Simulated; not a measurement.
# TiC+ (doublet): PBE, r2SCAN, PBE0, B3LYP, wB97M-V, B2PLYP, RPA-PBE over vertical gaps between states, def2-SVP

How well do these functionals follow the top wave-function level for TiC+ (doublet) over vertical gaps between states?

Program: an electronic-structure code, Gaussian basis. Level of theory: def2-SVP, all electrons in the functionals, frozen cores in the correlation of double hybrids and RPA. These are calculated values, not measurements.

Plan: PBE, r2SCAN, PBE0, B3LYP, wB97M-V, B2PLYP, RPA-PBE, at charge 1, doublet; charge 1, quartet.

6 further runs of the same task are left out: 4 for a known fault of the program, 2 set aside as unsound or not needed.

**1. The geometry**

The geometry is a PBE0/def2-TZVP stationary point (not a proven minimum).

2 atoms, charge 1, spin multiplicity 2.

Atoms are counted from 1 here; the program's logs count them from 0.

Bond lengths: Ti1–C2 1.616 Å.

No dispersion term is added; wB97M-V holds VV10 nonlocal correlation. B3LYP takes the VWN-RPA correlation.

The geometry shown and the zero of energy belong to the point charge 1, doublet. The yardstick, FCI, and other wave-function levels (R restricted, U unrestricted, valence and pair active spaces) come from earlier runs.

**2. PBE, charge 1, doublet**

The input, in.yaml:

```yaml
crystal:
  periodic: [false, false, false]
  atoms:
    - {symbol: Ti, position_ang: [0.000000, 0.000000, 0.000000]}
    - {symbol: C, position_ang: [0.000000, 0.000000, 1.616200]}
basis:
  gaussian: {orbitals: def2-SVP}
total_charge: 1
magnetization: {spin_polarized: true, initial_magnetization: 1}
hamiltonian: {xc: {name: PBE}}
output: {orbitals: {seedname: orbitals}}
```

Command:

```console
> dft run in.yaml --threads 1 --pin off --events-out ev --progress --plain --max-ram 2816MiB --backend cpu
```

What it wrote:

```text
Functional definition: PBE
  name "PBE"
  cite "Perdew, Burke & Ernzerhof, Phys. Rev. Lett. 77, 3865 (1996) doi:10.1103/PhysRevLett.77.3865"
  parent pbe
  parameter kappa = 0.804
  parameter beta = 0.06672455060314922
  exchange = pbe_x(kappa = kappa, mu = beta*pi^2/3)
  correlation = pbe_c(beta = beta)
538 factors; their error is unknown
mean field evaluation 1: about -24111.2681 eV, gradient 6.1e1 eV
mean field evaluation 2: about -23933.2890 eV, gradient 1.4e2 eV
mean field evaluation 4: about -24110.5380 eV, gradient 6.1e1 eV
mean field evaluation 8: about -24128.0728 eV, gradient 6.8e-1 eV
mean field evaluation 16: about -24128.0552 eV, gradient 1.5e-4 eV
mean field evaluation 32: about -24127.1719 eV, gradient 8.2e-1 eV
mean field evaluation 64: about -24126.4582 eV, gradient 1.2e0 eV
mean field evaluation 96: about -24126.3896 eV, gradient 5.0e0 eV
mean field -24128.05523061 eV, -886.6896751415 hartree, gradient 4.2e-5 eV, S^2 0.756682; 14 other end points of the search recorded, 0 dependent functions left out
reference -24128.05526283 eV, -886.6896763258 hartree; 14, 13 occupied and 31, 32 virtual orbitals, 538 factors
Total energy: -24128.05526283 eV, -886.6896763258 hartree
```

It took 7 s on 1 thread of AMD EPYC 7R13, shared host.

From the report: ⟨S²⟩ of the determinant 0.757 (pure doublet: 0.75).

**3. PBE, charge 1, quartet**

Changes to in.yaml since step 2:

```diff
@@ -8,3 +8,3 @@
 total_charge: 1
-magnetization: {spin_polarized: true, initial_magnetization: 1}
+magnetization: {spin_polarized: true, initial_magnetization: 3}
 hamiltonian: {xc: {name: PBE}}
```

Same command.

What it wrote:

```text
Functional definition: PBE
  name "PBE"
  cite "Perdew, Burke & Ernzerhof, Phys. Rev. Lett. 77, 3865 (1996) doi:10.1103/PhysRevLett.77.3865"
  parent pbe
  parameter kappa = 0.804
  parameter beta = 0.06672455060314922
  exchange = pbe_x(kappa = kappa, mu = beta*pi^2/3)
  correlation = pbe_c(beta = beta)
538 factors; their error is unknown
mean field evaluation 1: about -24118.9996 eV, gradient 3.7e1 eV
mean field evaluation 2: about -24081.9207 eV, gradient 7.4e1 eV
mean field evaluation 4: about -24126.1830 eV, gradient 1.1e1 eV
mean field evaluation 8: about -24126.7519 eV, gradient 1.6e-1 eV
mean field evaluation 16: about -24126.7331 eV, gradient 1.0e-4 eV
mean field evaluation 32: about -24126.6698 eV, gradient 1.3e0 eV
mean field evaluation 64: about -24125.9568 eV, gradient 3.3e-5 eV
mean field evaluation 96: about -24124.0129 eV, gradient 1.1e1 eV
mean field evaluation 128: about -24126.7331 eV, gradient 2.5e-6 eV
mean field -24126.73309709 eV, -886.6410876308 hartree, gradient 2.5e-6 eV, S^2 3.753124; 14 other end points of the search recorded, 0 dependent functions left out
reference -24126.73313189 eV, -886.6410889100 hartree; 15, 12 occupied and 30, 33 virtual orbitals, 538 factors
Total energy: -24126.73313189 eV, -886.6410889100 hartree
```

It took 7.5 s on 1 thread of AMD EPYC 7R13, shared host.

From the report: ⟨S²⟩ of the determinant 3.753 (pure quartet: 3.75).

From charge 1, doublet: +1.322 eV.

**4. r2SCAN, charge 1, doublet**

The input, in.yaml:

```yaml
crystal:
  periodic: [false, false, false]
  atoms:
    - {symbol: Ti, position_ang: [0.000000, 0.000000, 0.000000]}
    - {symbol: C, position_ang: [0.000000, 0.000000, 1.616200]}
basis:
  gaussian: {orbitals: def2-SVP}
total_charge: 1
magnetization: {spin_polarized: true, initial_magnetization: 1}
hamiltonian: {xc: {name: r2SCAN}}
output: {forces: true}
```

The command is unchanged.

What it wrote:

```text
Functional definition: r2SCAN
  name "r2SCAN"
  cite "Furness, Kaplan, Ning, Perdew & Sun, J. Phys. Chem. Lett. 11, 8208 (2020) doi:10.1021/acs.jpclett.0c02405"
  cite "Furness, Kaplan, Ning, Perdew & Sun, J. Phys. Chem. Lett. 11, 9248 (2020) doi:10.1021/acs.jpclett.0c03077"
  parent r2scan
  parameter k0 = 0.174
  parameter k1 = 0.065
  parameter a1 = 4.9479
  exchange = r2scan_x(k0 = k0, k1 = k1, a1 = a1)
  correlation = r2scan_c
538 factors; their error is unknown
mean field evaluation 1: about -24119.4809 eV, gradient 5.6e1 eV
mean field evaluation 2: about -23944.8413 eV, gradient 1.4e2 eV
mean field evaluation 4: about -24125.7506 eV, gradient 4.2e1 eV
mean field evaluation 8: about -24133.8728 eV, gradient 1.0e-1 eV
mean field evaluation 16: about -24133.8536 eV, gradient 2.6e-3 eV
mean field evaluation 32: about -24133.1383 eV, gradient 6.3e0 eV
mean field -24133.85362300 eV, -886.9027621316 hartree, gradient 4.3e-6 eV, S^2 0.777600; 4 other end points of the search recorded, 0 dependent functions left out
the calculation of the forces begins
reference -24133.85363453 eV, -886.9027625555 hartree; 14, 13 occupied and 31, 32 virtual orbitals, 538 factors
Total energy: -24133.85363453 eV, -886.9027625555 hartree
Atom 0 at     0.000000     0.000000     0.000000 Å, force    -0.000000    -0.000000    -0.640115 eV/Å
Atom 1 at     0.000000     0.000000     1.616200 Å, force     0.000000     0.000000     0.640115 eV/Å
Dipole moment:    -0.000000     0.000000    -1.014916 e Å
```

Run time: 4.2 s. Hardware: 1 thread of AMD EPYC 7R13, shared host.

From the report: ⟨S²⟩ of the determinant 0.778 (pure doublet: 0.75).

**5. r2SCAN, charge 1, quartet**

Changes to in.yaml since step 4:

```diff
@@ -8,4 +8,3 @@
 total_charge: 1
-magnetization: {spin_polarized: true, initial_magnetization: 1}
+magnetization: {spin_polarized: true, initial_magnetization: 3}
 hamiltonian: {xc: {name: r2SCAN}}
-output: {forces: true}
```

The command is unchanged.

What it wrote:

```text
Functional definition: r2SCAN
  name "r2SCAN"
  cite "Furness, Kaplan, Ning, Perdew & Sun, J. Phys. Chem. Lett. 11, 8208 (2020) doi:10.1021/acs.jpclett.0c02405"
  cite "Furness, Kaplan, Ning, Perdew & Sun, J. Phys. Chem. Lett. 11, 9248 (2020) doi:10.1021/acs.jpclett.0c03077"
  parent r2scan
  parameter k0 = 0.174
  parameter k1 = 0.065
  parameter a1 = 4.9479
  exchange = r2scan_x(k0 = k0, k1 = k1, a1 = a1)
  correlation = r2scan_c
538 factors; their error is unknown
mean field evaluation 1: about -24126.5339 eV, gradient 3.4e1 eV
mean field evaluation 2: about -24106.8584 eV, gradient 6.8e1 eV
mean field evaluation 4: about -24131.7362 eV, gradient 1.5e1 eV
mean field evaluation 8: about -24132.7945 eV, gradient 5.7e-2 eV
mean field evaluation 16: about -24132.7749 eV, gradient 5.1e-4 eV
mean field evaluation 32: about -24132.7749 eV, gradient 5.8e-6 eV
mean field evaluation 64: about -24132.7845 eV, gradient 3.2e-1 eV
mean field evaluation 96: about -24132.7853 eV, gradient 6.3e-2 eV
mean field evaluation 128: about -24130.4876 eV, gradient 1.2e1 eV
mean field -24132.77493545 eV, -886.8631210954 hartree, gradient 1.5e-6 eV, S^2 3.756574; 12 other end points of the search recorded, 0 dependent functions left out
reference -24132.77494634 eV, -886.8631214956 hartree; 15, 12 occupied and 30, 33 virtual orbitals, 538 factors
Total energy: -24132.77494634 eV, -886.8631214956 hartree
```

Wall time 27 s (1 thread of AMD EPYC 7R13, shared host).

From the report: ⟨S²⟩ of the determinant 3.757 (pure quartet: 3.75).

From charge 1, doublet: +1.079 eV.

**6. PBE0, charge 1, doublet**

Changes to in.yaml since step 5:

```diff
@@ -8,3 +8,4 @@
 total_charge: 1
-magnetization: {spin_polarized: true, initial_magnetization: 3}
-hamiltonian: {xc: {name: r2SCAN}}
+magnetization: {spin_polarized: true, initial_magnetization: 1}
+hamiltonian: {xc: {name: PBE0}}
+output: {forces: true, orbitals: {seedname: orbitals}}
```

Launched as before.

What it wrote:

```text
Functional definition: PBE0
  name "PBE0"
  cite "Adamo & Barone, J. Chem. Phys. 110, 6158 (1999) doi:10.1063/1.478522"
  cite "Perdew, Burke & Ernzerhof, Phys. Rev. Lett. 77, 3865 (1996) doi:10.1103/PhysRevLett.77.3865"
  parent pbe
  parameter a = 0.25
  parameter kappa = 0.804
  parameter beta = 0.06672455060314922
  exchange = (1 - a)*pbe_x(kappa = kappa, mu = beta*pi^2/3) + a*exact_x
  correlation = pbe_c(beta = beta)
498 factors; integrals over basis functions are off by at most 1.0e-3 eV
mean field evaluation 1: about -24111.8127 eV, gradient 5.9e1 eV
mean field evaluation 2: about -23976.0266 eV, gradient 1.5e2 eV
mean field evaluation 4: about -24127.7867 eV, gradient 1.0e1 eV
mean field evaluation 8: about -24128.2653 eV, gradient 5.5e-1 eV
mean field evaluation 16: about -24128.3003 eV, gradient 4.9e-3 eV
mean field evaluation 32: about -24128.2249 eV, gradient 1.7e0 eV
mean field -24128.30034130 eV, -886.6986827932 hartree, gradient 1.1e-5 eV, S^2 0.770331; 4 other end points of the search recorded, 0 dependent functions left out
the calculation of the forces begins
reference -24128.30036520 eV, -886.6986836716 hartree; 14, 13 occupied and 31, 32 virtual orbitals, 498 factors
Total energy: -24128.30036520 eV, -886.6986836716 hartree
Atom 0 at     0.000000     0.000000     0.000000 Å, force    -0.000000     0.000000     0.020554 eV/Å
Atom 1 at     0.000000     0.000000     1.616200 Å, force     0.000000    -0.000000    -0.020554 eV/Å
Dipole moment:    -0.000000     0.000000    -0.997292 e Å
```

It took 2.6 s on 1 thread of AMD EPYC 7R13, shared host.

From the report: ⟨S²⟩ of the determinant 0.770 (pure doublet: 0.75).

**7. PBE0, charge 1, quartet**

Changes to in.yaml since step 6:

```diff
@@ -8,4 +8,4 @@
 total_charge: 1
-magnetization: {spin_polarized: true, initial_magnetization: 1}
+magnetization: {spin_polarized: true, initial_magnetization: 3}
 hamiltonian: {xc: {name: PBE0}}
-output: {forces: true, orbitals: {seedname: orbitals}}
+output: {orbitals: {seedname: orbitals}}
```

Launched as before.

What it wrote:

```text
Functional definition: PBE0
  name "PBE0"
  cite "Adamo & Barone, J. Chem. Phys. 110, 6158 (1999) doi:10.1063/1.478522"
  cite "Perdew, Burke & Ernzerhof, Phys. Rev. Lett. 77, 3865 (1996) doi:10.1103/PhysRevLett.77.3865"
  parent pbe
  parameter a = 0.25
  parameter kappa = 0.804
  parameter beta = 0.06672455060314922
  exchange = (1 - a)*pbe_x(kappa = kappa, mu = beta*pi^2/3) + a*exact_x
  correlation = pbe_c(beta = beta)
498 factors; integrals over basis functions are off by at most 1.0e-3 eV
mean field evaluation 1: about -24120.7272 eV, gradient 3.5e1 eV
mean field evaluation 2: about -24102.4797 eV, gradient 6.8e1 eV
mean field evaluation 4: about -24127.1293 eV, gradient 4.9e0 eV
mean field evaluation 8: about -24127.2994 eV, gradient 1.3e-1 eV
mean field evaluation 16: about -24127.3009 eV, gradient 4.3e-4 eV
mean field evaluation 32: about -24127.2983 eV, gradient 6.4e-2 eV
mean field -24127.30085990 eV, -886.6619525295 hartree, gradient 3.7e-6 eV, S^2 3.756274; 4 other end points of the search recorded, 0 dependent functions left out
reference -24127.30088335 eV, -886.6619533912 hartree; 15, 12 occupied and 30, 33 virtual orbitals, 498 factors
Total energy: -24127.30088335 eV, -886.6619533912 hartree
```

It took 4.2 s on 1 thread of AMD EPYC 7R13, shared host.

From the report: ⟨S²⟩ of the determinant 3.756 (pure quartet: 3.75).

From charge 1, doublet: +0.999 eV.

**8. B3LYP, charge 1, doublet**

The input, in.yaml:

```yaml
crystal:
  periodic: [false, false, false]
  atoms:
    - {symbol: Ti, position_ang: [0.000000, 0.000000, 0.000000]}
    - {symbol: C, position_ang: [0.000000, 0.000000, 1.616200]}
basis:
  gaussian: {orbitals: def2-SVP}
total_charge: 1
magnetization: {spin_polarized: true, initial_magnetization: 1}
hamiltonian: {xc: {name: B3LYP}}
```

Launched as before.

What it wrote:

```text
Functional definition: B3LYP
  name "B3LYP"
  cite "Stephens, Devlin, Chabalowski & Frisch, J. Phys. Chem. 98, 11623 (1994) doi:10.1021/j100096a001"
  cite "Becke, Phys. Rev. A 38, 3098 (1988) doi:10.1103/PhysRevA.38.3098"
  cite "Lee, Yang & Parr, Phys. Rev. B 37, 785 (1988) doi:10.1103/PhysRevB.37.785"
  cite "Vosko, Wilk & Nusair, Can. J. Phys. 58, 1200 (1980) doi:10.1139/p80-159"
  parameter a0 = 0.2
  parameter ax = 0.72
  parameter ac = 0.81
  exchange = (1 - a0 - ax)*slater_x + ax*b88_x + a0*exact_x
  correlation = (1 - ac)*vwn_rpa_c + ac*lyp_c
498 factors; integrals over basis functions are off by at most 1.0e-3 eV
mean field evaluation 1: about -24117.6605 eV, gradient 6.2e1 eV
mean field evaluation 2: about -23954.7092 eV, gradient 1.4e2 eV
mean field evaluation 4: about -24134.1311 eV, gradient 1.7e1 eV
mean field evaluation 8: about -24135.4492 eV, gradient 2.2e-1 eV
mean field evaluation 16: about -24135.4755 eV, gradient 1.4e-3 eV
mean field evaluation 32: about -24134.2293 eV, gradient 4.6e0 eV
mean field -24135.47552138 eV, -886.9623657980 hartree, gradient 1.7e-5 eV, S^2 0.762466; 4 other end points of the search recorded, 0 dependent functions left out
reference -24135.47569480 eV, -886.9623721708 hartree; 14, 13 occupied and 31, 32 virtual orbitals, 498 factors
Total energy: -24135.47569480 eV, -886.9623721708 hartree
```

It took 2.3 s on 1 thread of AMD EPYC 7R13, shared host.

From the report: ⟨S²⟩ of the determinant 0.762 (pure doublet: 0.75).

**9. B3LYP, charge 1, quartet**

Changes to in.yaml since step 8:

```diff
@@ -8,3 +8,3 @@
 total_charge: 1
-magnetization: {spin_polarized: true, initial_magnetization: 1}
+magnetization: {spin_polarized: true, initial_magnetization: 3}
 hamiltonian: {xc: {name: B3LYP}}
```

Launched as before.

What it wrote:

```text
Functional definition: B3LYP
  name "B3LYP"
  cite "Stephens, Devlin, Chabalowski & Frisch, J. Phys. Chem. 98, 11623 (1994) doi:10.1021/j100096a001"
  cite "Becke, Phys. Rev. A 38, 3098 (1988) doi:10.1103/PhysRevA.38.3098"
  cite "Lee, Yang & Parr, Phys. Rev. B 37, 785 (1988) doi:10.1103/PhysRevB.37.785"
  cite "Vosko, Wilk & Nusair, Can. J. Phys. 58, 1200 (1980) doi:10.1139/p80-159"
  parameter a0 = 0.2
  parameter ax = 0.72
  parameter ac = 0.81
  exchange = (1 - a0 - ax)*slater_x + ax*b88_x + a0*exact_x
  correlation = (1 - ac)*vwn_rpa_c + ac*lyp_c
498 factors; integrals over basis functions are off by at most 1.0e-3 eV
mean field evaluation 1: about -24127.0862 eV, gradient 3.7e1 eV
mean field evaluation 2: about -24101.5737 eV, gradient 7.6e1 eV
mean field evaluation 4: about -24134.1674 eV, gradient 6.6e0 eV
mean field evaluation 8: about -24134.4234 eV, gradient 1.9e-1 eV
mean field evaluation 16: about -24134.4243 eV, gradient 1.5e-4 eV
mean field evaluation 32: about -24134.4219 eV, gradient 6.1e-2 eV
mean field -24134.42430548 eV, -886.9237343261 hartree, gradient 6.2e-6 eV, S^2 3.755221; 4 other end points of the search recorded, 0 dependent functions left out
reference -24134.42447831 eV, -886.9237406773 hartree; 15, 12 occupied and 30, 33 virtual orbitals, 498 factors
Total energy: -24134.42447831 eV, -886.9237406773 hartree
```

Run time: 3.4 s. Hardware: 1 thread of AMD EPYC 7R13, shared host.

From the report: ⟨S²⟩ of the determinant 3.755 (pure quartet: 3.75).

From charge 1, doublet: +1.051 eV.

**10. wB97M-V, charge 1, doublet**

Changes to in.yaml since step 9:

```diff
@@ -8,3 +8,4 @@
 total_charge: 1
-magnetization: {spin_polarized: true, initial_magnetization: 3}
-hamiltonian: {xc: {name: B3LYP}}
+magnetization: {spin_polarized: true, initial_magnetization: 1}
+hamiltonian: {xc: {name: wB97M-V}}
+output: {forces: true, orbitals: {seedname: orbitals}}
```

The command is unchanged.

What it wrote:

```text
Functional definition: wB97M-V
  name "wB97M-V"
  cite "Mardirossian & Head-Gordon, J. Chem. Phys. 144, 214110 (2016) doi:10.1063/1.4952647"
  cite "Becke, J. Chem. Phys. 107, 8554 (1997) doi:10.1063/1.475007"
  cite "Vydrov & Van Voorhis, J. Chem. Phys. 133, 244103 (2010) doi:10.1063/1.3521275"
  # Of w^i u^j: cxij and so on, Table III.
  parameter omega = 0.3/bohr
  parameter cx = 0.15
  parameter cx01 = 1.007
  parameter cx10 = 0.259
  parameter css00 = 0.443
  parameter css04 = -1.437
  parameter css10 = -4.535
  parameter css20 = -3.390
  parameter css43 = 4.278
  parameter cos00 = 1.000
  parameter cos10 = 1.358
  parameter cos20 = 2.924
  parameter cos21 = -8.812
  parameter cos60 = -1.390
  parameter cos61 = 9.142
  parameter b = 6.0
  parameter c = 0.01
  gx(w, u) = 1 - cx + cx01*u + cx10*w
  gss(w, u) = css00 + css04*u^4 + css10*w + css20*w^2 + css43*w^4*u^3
  gos(w, u) = cos00 + cos10*w + (cos20 + cos21*u)*w^2 + (cos60 + cos61*u)*w^6
  exchange = spin_sum(e_x_unif_sr(omega)*gx(b97_w, b97_u_x)) + cx*exact_x_sr(omega) + exact_x_lr(omega)
  correlation = spin_sum(e_c_pw_mod_same_spin*gss(b97_w, b97_u_same))
      + integral(e_c_pw_mod_opposite_spin*gos(b97_w_opposite, b97_u_opposite)) + vv10(b, c)
498 factors; integrals over basis functions are off by at most 1.0e-3 eV
96 factors; integrals over basis functions are off by at most 2.3e-4 eV
mean field evaluation 1: about -24116.4251 eV, gradient 5.9e1 eV
mean field evaluation 2: about -24020.0594 eV, gradient 1.4e2 eV
mean field evaluation 4: about -24133.0543 eV, gradient 4.0e0 eV
mean field evaluation 8: about -24133.1646 eV, gradient 2.8e-1 eV
mean field evaluation 16: about -24133.1665 eV, gradient 5.9e-3 eV
mean field evaluation 32: about -24132.9346 eV, gradient 1.6e0 eV
mean field -24133.16650382 eV, -886.8775109676 hartree, gradient 1.5e-5 eV, S^2 0.767958; 3 other end points of the search recorded, 0 dependent functions left out
the calculation of the forces begins
reference -24133.16654508 eV, -886.8775124839 hartree; 14, 13 occupied and 31, 32 virtual orbitals, 498 factors
Total energy: -24133.16654508 eV, -886.8775124839 hartree
Atom 0 at     0.000000     0.000000     0.000000 Å, force    -0.000000    -0.000000     0.352722 eV/Å
Atom 1 at     0.000000     0.000000     1.616200 Å, force    -0.000000    -0.000000    -0.352722 eV/Å
Dipole moment:    -0.000000     0.000000    -1.005486 e Å
```

It took 10 s on 1 thread of AMD EPYC 7R13, shared host; peak memory 0.28 GiB.

From the report: ⟨S²⟩ of the determinant 0.768 (pure doublet: 0.75).

**11. wB97M-V, charge 1, quartet**

Changes to in.yaml since step 10:

```diff
@@ -8,4 +8,4 @@
 total_charge: 1
-magnetization: {spin_polarized: true, initial_magnetization: 1}
+magnetization: {spin_polarized: true, initial_magnetization: 3}
 hamiltonian: {xc: {name: wB97M-V}}
-output: {forces: true, orbitals: {seedname: orbitals}}
+output: {orbitals: {seedname: orbitals}}
```

Launched as before.

What it wrote:

```text
Functional definition: wB97M-V
  name "wB97M-V"
  cite "Mardirossian & Head-Gordon, J. Chem. Phys. 144, 214110 (2016) doi:10.1063/1.4952647"
  cite "Becke, J. Chem. Phys. 107, 8554 (1997) doi:10.1063/1.475007"
  cite "Vydrov & Van Voorhis, J. Chem. Phys. 133, 244103 (2010) doi:10.1063/1.3521275"
  # Of w^i u^j: cxij and so on, Table III.
  parameter omega = 0.3/bohr
  parameter cx = 0.15
  parameter cx01 = 1.007
  parameter cx10 = 0.259
  parameter css00 = 0.443
  parameter css04 = -1.437
  parameter css10 = -4.535
  parameter css20 = -3.390
  parameter css43 = 4.278
  parameter cos00 = 1.000
  parameter cos10 = 1.358
  parameter cos20 = 2.924
  parameter cos21 = -8.812
  parameter cos60 = -1.390
  parameter cos61 = 9.142
  parameter b = 6.0
  parameter c = 0.01
  gx(w, u) = 1 - cx + cx01*u + cx10*w
  gss(w, u) = css00 + css04*u^4 + css10*w + css20*w^2 + css43*w^4*u^3
  gos(w, u) = cos00 + cos10*w + (cos20 + cos21*u)*w^2 + (cos60 + cos61*u)*w^6
  exchange = spin_sum(e_x_unif_sr(omega)*gx(b97_w, b97_u_x)) + cx*exact_x_sr(omega) + exact_x_lr(omega)
  correlation = spin_sum(e_c_pw_mod_same_spin*gss(b97_w, b97_u_same))
      + integral(e_c_pw_mod_opposite_spin*gos(b97_w_opposite, b97_u_opposite)) + vv10(b, c)
498 factors; integrals over basis functions are off by at most 1.0e-3 eV
96 factors; integrals over basis functions are off by at most 2.3e-4 eV
mean field evaluation 1: about -24122.4634 eV, gradient 3.9e1 eV
mean field evaluation 2: about -24084.4669 eV, gradient 9.4e1 eV
mean field evaluation 4: about -24130.7292 eV, gradient 2.2e0 eV
mean field evaluation 8: about -24130.7065 eV, gradient 9.9e-1 eV
mean field evaluation 16: about -24132.1154 eV, gradient 6.3e-4 eV
mean field evaluation 32: about -24131.1699 eV, gradient 8.1e0 eV
mean field -24132.11544426 eV, -886.8388852411 hartree, gradient 7.6e-6 eV, S^2 3.756627; 4 other end points of the search recorded, 0 dependent functions left out
reference -24132.11548310 eV, -886.8388866685 hartree; 15, 12 occupied and 30, 33 virtual orbitals, 498 factors
Total energy: -24132.11548310 eV, -886.8388866685 hartree
```

Wall time 12 s (1 thread of AMD EPYC 7R13, shared host); peak memory 0.29 GiB.

From the report: ⟨S²⟩ of the determinant 3.757 (pure quartet: 3.75).

From charge 1, doublet: +1.051 eV.

[end of part 1 of 2]
